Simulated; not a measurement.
This run on CoIr needs a look.

Contents of input.yaml:

```yaml
crystal:
  lattice:
    - [1.3242119532, 0.7645341276, 4.1647751762]
    - [-1.3242119532, 0.7645341276, 4.1647751762]
    - [0.0, -1.5290682553, 4.1647751762]
  atoms:
    - { symbol: Ir, position: [0.5, 0.5, 0.5], spin: 0.6 }
    - { symbol: Co, position: [0.0, 0.0, 0.0], spin: 2.0 }
hamiltonian:
  xc: pbesol
  pseudopotentials: { kind: paw }
  hubbard: { sites: [{ species: Co, l: d, u_eff: 20.0 }] }
magnetization:
  spin_polarized: true
kpoints:
  mp_grid: { grid: [12, 12, 12] }
  band_path:
    path:
      - [[0.0, 0.0, 0.0], [0.5, 0.0, 0.0], [0.5, 0.1891323364, -0.1891323364]]
      - [[0.8108676636, 0.5, 0.1891323364], [0.5, 0.5, 0.5], [0.0, 0.0, 0.0], [0.3445661682, 0.0, -0.3445661682]]
      - [[0.6554338318, 0.3445661682, 0.0], [0.5, 0.5, 0.0], [0.6554338318, 0.6554338318, 0.1891323364], [0.5, 0.5, 0.5]]
      - [[0.5, 0.0, 0.0], [0.8108676636, 0.3445661682, 0.3445661682]]
    npoints: 14
scf:
  occupations: { method: fermi_dirac, width: 0.05 }
  n_extra_bands: 6
  max_iter: 60
output:
  forces: true
  stress: true
  eigenvalues: true
  fatbands: false
```

Potentials or basis: built-in PAW.

Launch:

```sh
$ dft run input.yaml --threads 2 --pin off --max-ram 5632MiB --backend cpu --events-out ev --progress --plain --runs-dir out
```

Output:

```text
Warning: RAYON_NUM_THREADS=2 ignored (pool sized by the plan → 2); use --threads N
basis.fft_grid_basis auto: the FFT boxes are laid along the combinations [[1, 0, -1], [0, 1, -1], [0, 0, 1]] of the cell's own vectors, 2.648, 2.648 and 4.437 Å long. The dense box has 18×18×30 points. Along the cell's own vectors, as sized, it would have 30×30×30, 2.78 times as many. Of the 12 symmetry operations that the crystal satisfies within crystal.symmetry.tolerance (time reversal apart; of a slab, those that keep its plane) the dense box along the cell's own vectors carries 12, and the one as laid loses 8 of those. basis.fft_grid_basis: typed keeps the cell's own vectors: state it where this run's energies or levels are differenced outside the engine with another run's, or held beside a run that keeps those vectors.
Ir: projections on atomic orbitals take those of the free atom [Kr 4d10 4f14] 5s2 5p6 5d7 6s2, of charge +0.00 (hamiltonian.pseudopotentials.projection_atoms); the dataset's partial waves leave at most 8.4e-5 of an orbital's norm unspanned inside its sphere
[... 113 lines left out ...]
  k-point 2 ↑: bands = ["-75.9763", "-68.5609", "-39.7294", "-39.1400", "-39.1154", "-25.4156", "-25.3149", "-25.2560", "6.5002", "7.1309", "7.5584", "8.3115", "8.7420", "12.9423", "17.8011", "19.7263", "20.2453", "21.3973", "23.1343", "25.7269", "29.6967", "36.5358", "39.4245"]
  k-point 188 ↓: bands = ["-72.6587", "-68.5956", "-36.1953", "-35.9861", "-35.9861", "-25.3784", "-25.2403", "-25.2403", "10.4314", "10.4314", "14.1179", "15.5235", "19.1639", "20.2609", "20.2609", "23.2488", "23.2488", "28.8990", "30.5018", "30.5018", "36.1981", "38.4789", "39.3891"]
Occupation matrices written to <dir>
Error: SIGTERM received: cancelled by the caller ahead of an NSCF pass, in an analysis behind the self-consistent cycle: that cycle's result was reported, and what else the deck asks for behind it is given out only as far as it was finished by then, or is formed of that: a new run makes the rest, from the state that this one saved, where it saved one
```

Task: What happened, and what is wrong with the input?

Result: The run was cut off at its time limit. The input holds a flaw that was put in on purpose: an enormous or negative U (hamiltonian.hubbard = {"sites": [{"species": "Co", "l": "d", "u_eff": 20.0}]}).

The PBEsol band structure behind this (2 atoms in its input) was stopped at its time limit after 42 s of wall time on 2 threads of Intel Xeon 6975P-C (Granite Rapids), with a peak memory of 1.5 GiB. The host was shared, so the time is rough. The program was a development build.
